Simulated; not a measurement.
Input of a run:

File input:

```
crystal:
  lattice:
    - [0.0, 2.31, 2.31]
    - [2.31, 0.0, 2.31]
    - [2.31, 2.31, 0.0]
  atoms:
    - { symbol: Hf, position: [0.5, 0.5, 0.5] }
    - { symbol: B, position: [0.0, 0.0, 0.0] }
hamiltonian:
  xc: hse06
  pseudopotentials: { kind: paw_fr }
magnetization:
  noncollinear: true
  spin_orbit: true
kpoints:
  mp_grid: { grid: [4, 4, 4] }
scf:
  occupations: { method: fermi_dirac, width: 0.05 }
output:
  forces: true
  stress: true
  eigenvalues: true
```

Problem. Estimate the band gap on the k mesh.

Solution. None (metal or under the smearing width).

Problem. Estimate the pressure.

Solution. 31.7 GPa.

Caveat: the k mesh is coarse (spacing up to 0.59 Å⁻¹), so the values aren't converged, least of all with exact exchange; the pressure on the cell as given is tens of GPa; the PAW data sets come from PBE, with cores solved anew for the run's functional, which leaves a small shift of forces and pressure; the thresholds are loose for stress.

A run of the HSE06 single point with spin-orbit coupling behind this (2 atoms in its input) needed 53 s on 2 threads of Arm Neoverse V2, with a peak memory of 0.71 GiB. The host was shared, and the program was a development build.
